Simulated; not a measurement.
Molecular dynamics of K$_{3}$S$_{4}$N$_{2}$O$_{14}$, charge -1

Input:

```yaml
accuracy: low
crystal:
  lattice:
    - [7.2114, 0.0, 0.0]
    - [1.871676, 6.985189, 0.0]
    - [2.940056, 0.296364, 6.919995]
  atoms:
    - { symbol: K, position: [0.146, 0.308, 0.337] }
    - { symbol: K, position: [0.278, 0.807, 0.924] }
    - { symbol: K, position: [0.722, 0.193, 0.076] }
    - { symbol: S, position: [0.259, 0.345, 0.828] }
    - { symbol: S, position: [0.741, 0.655, 0.172] }
    - { symbol: S, position: [0.689, 0.175, 0.625] }
    - { symbol: S, position: [0.311, 0.825, 0.375] }
    - { symbol: "N", position: [0.464, 0.301, 0.617] }
    - { symbol: "N", position: [0.536, 0.699, 0.383] }
    - { symbol: O, position: [0.159, 0.178, 0.891] }
    - { symbol: O, position: [0.841, 0.822, 0.109] }
    - { symbol: O, position: [0.15, 0.506, 0.776] }
    - { symbol: O, position: [0.85, 0.494, 0.224] }
    - { symbol: O, position: [0.792, 0.307, 0.664] }
    - { symbol: O, position: [0.208, 0.693, 0.336] }
    - { symbol: O, position: [0.444, 0.323, 0.451] }
    - { symbol: O, position: [0.556, 0.677, 0.549] }
    - { symbol: O, position: [0.785, 0.105, 0.443] }
    - { symbol: O, position: [0.215, 0.895, 0.557] }
    - { symbol: O, position: [0.609, 0.044, 0.782] }
    - { symbol: O, position: [0.391, 0.956, 0.218] }
    - { symbol: O, position: [0.354, 0.408, 0.951] }
    - { symbol: O, position: [0.646, 0.592, 0.049] }
total_charge: -1
basis:
  ecutwfc: 420.0
kpoints:
  mp_grid: { grid: [2, 1, 1] }
hamiltonian:
  xc: pbe
  dispersion: d3bj
scf:
  occupations: { method: fermi_dirac, width: 0.05 }
  lower_state_search: "off"
md:
  timestep: 1
  n_steps: 120
  ensemble: nve
  temperature: 2400.0
  initial_velocities: maxwell_boltzmann
  seed: 6168
```

Launched with:

```bash
$ dft run input.yaml --threads 1 --pin off --max-ram 3072MiB --backend cpu --events-out ev --progress --plain --runs-dir out
```

It starts from an unrelaxed structure (largest force component 8.72 eV/Å).

Output, in part (step lines):

```
md step     0: t =     0.00 fs  T =  2400.0 K  F+E_penalty+E_count = -16921.88463824 eV  E_kin = 6.824928 eV  conserved = -16915.05971029 eV  (15 SCF iters)
md step     1: t =     1.00 fs  T =  2404.5 K  F+E_penalty+E_count = -16921.90105172 eV  E_kin = 6.837832 eV  conserved = -16915.06321927 eV  (14 SCF iters)
md step     2: t =     2.00 fs  T =  2412.2 K  F+E_penalty+E_count = -16921.92786954 eV  E_kin = 6.859484 eV  conserved = -16915.06838517 eV  (13 SCF iters)
md step     3: t =     3.00 fs  T =  2396.9 K  F+E_penalty+E_count = -16921.88814140 eV  E_kin = 6.816035 eV  conserved = -16915.07210619 eV  (13 SCF iters)
md step     4: t =     4.00 fs  T =  2339.3 K  F+E_penalty+E_count = -16921.72433711 eV  E_kin = 6.652389 eV  conserved = -16915.07194787 eV  (13 SCF iters)
md step     5: t =     5.00 fs  T =  2238.9 K  F+E_penalty+E_count = -16921.43464963 eV  E_kin = 6.366896 eV  conserved = -16915.06775338 eV  (8 SCF iters)
md step     6: t =     6.00 fs  T =  2114.8 K  F+E_penalty+E_count = -16921.07561835 eV  E_kin = 6.013787 eV  conserved = -16915.06183103 eV  (6 SCF iters)
md step     7: t =     7.00 fs  T =  1994.5 K  F+E_penalty+E_count = -16920.72898626 eV  E_kin = 5.671771 eV  conserved = -16915.05721537 eV  (7 SCF iters)
[... lines left out ...]
md step   120: t =   120.00 fs  T =  1825.2 K  F+E_penalty+E_count = -16920.25049808 eV  E_kin = 5.190251 eV  conserved = -16915.06024681 eV  (12 SCF iters)
```

The steps, from the saved trajectory:

```csv
time (fs),T (K),potential energy less start (eV),conserved less start (meV/atom)
0.0,2400,0.000,0.00
4.0,2339,0.160,-0.53
8.0,1900,1.427,0.19
12.0,1799,1.711,0.05
16.0,1867,1.518,0.09
20.0,2033,1.043,0.01
24.0,2109,0.823,-0.18
28.0,2064,0.960,0.24
32.0,2376,0.060,-0.38
36.0,2220,0.505,-0.27
40.0,1896,1.436,0.13
44.0,1827,1.626,-0.17
48.0,1510,2.535,0.17
52.0,1335,3.030,0.08
56.0,1298,3.139,0.17
60.0,1503,2.546,-0.21
64.0,1559,2.390,-0.12
68.0,1713,1.952,-0.03
72.0,1971,1.213,-0.31
76.0,1770,1.793,0.05
80.0,1545,2.433,0.10
84.0,1503,2.554,0.19
88.0,1685,2.033,-0.01
92.0,1906,1.405,0.03
96.0,2033,1.038,-0.29
100.0,1996,1.156,0.28
104.0,2310,0.242,-0.56
108.0,1974,1.207,-0.20
112.0,1480,2.624,0.31
116.0,1524,2.493,0.02
120.0,1825,1.634,-0.02
```

All steps were run. The conserved energy stayed within 0.57 meV per atom of its start (net change -0.023 meV per atom), so the integration is sound. A run of 0.12 ps of so small a system gives no equilibrium averages. Limits of this set-up: coarse k mesh, low accuracy level, charged cell in a uniform background, uncorrected.

Mean squared displacements from the first frame to the last, about the centre of mass: K 0.30 Å², S 0.12 Å², N 0.12 Å², O 0.31 Å².

Last frame:

```xyz
23
Lattice="7.2114 0.0000 0.0000 1.8717 6.9852 0.0000 2.9401 0.2964 6.9200" Properties=species:S:1:pos:R:3
K 2.939 2.739 2.478
K 6.487 5.905 6.766
K 5.560 1.158 0.028
S 4.854 2.587 5.532
S 7.047 4.450 1.088
S 7.223 1.384 4.245
S 4.655 6.037 3.129
N 5.908 2.338 4.019
N 6.008 5.027 2.894
O 4.101 1.322 5.787
O 8.324 5.484 0.855
O 3.978 3.610 4.811
O 7.113 2.995 1.335
O 8.513 2.208 4.779
O 3.508 5.224 2.822
O 5.381 2.406 2.987
O 6.793 4.813 3.829
O 7.462 0.832 2.870
O 4.733 6.483 4.571
O 6.749 0.257 5.042
O 5.087 6.887 2.034
O 5.938 3.079 6.519
O 6.277 4.851 -0.150
```

Time of the run: 8.4 min on 1 thread of Arm Neoverse V1 (shared host), peak memory 0.58 GiB.
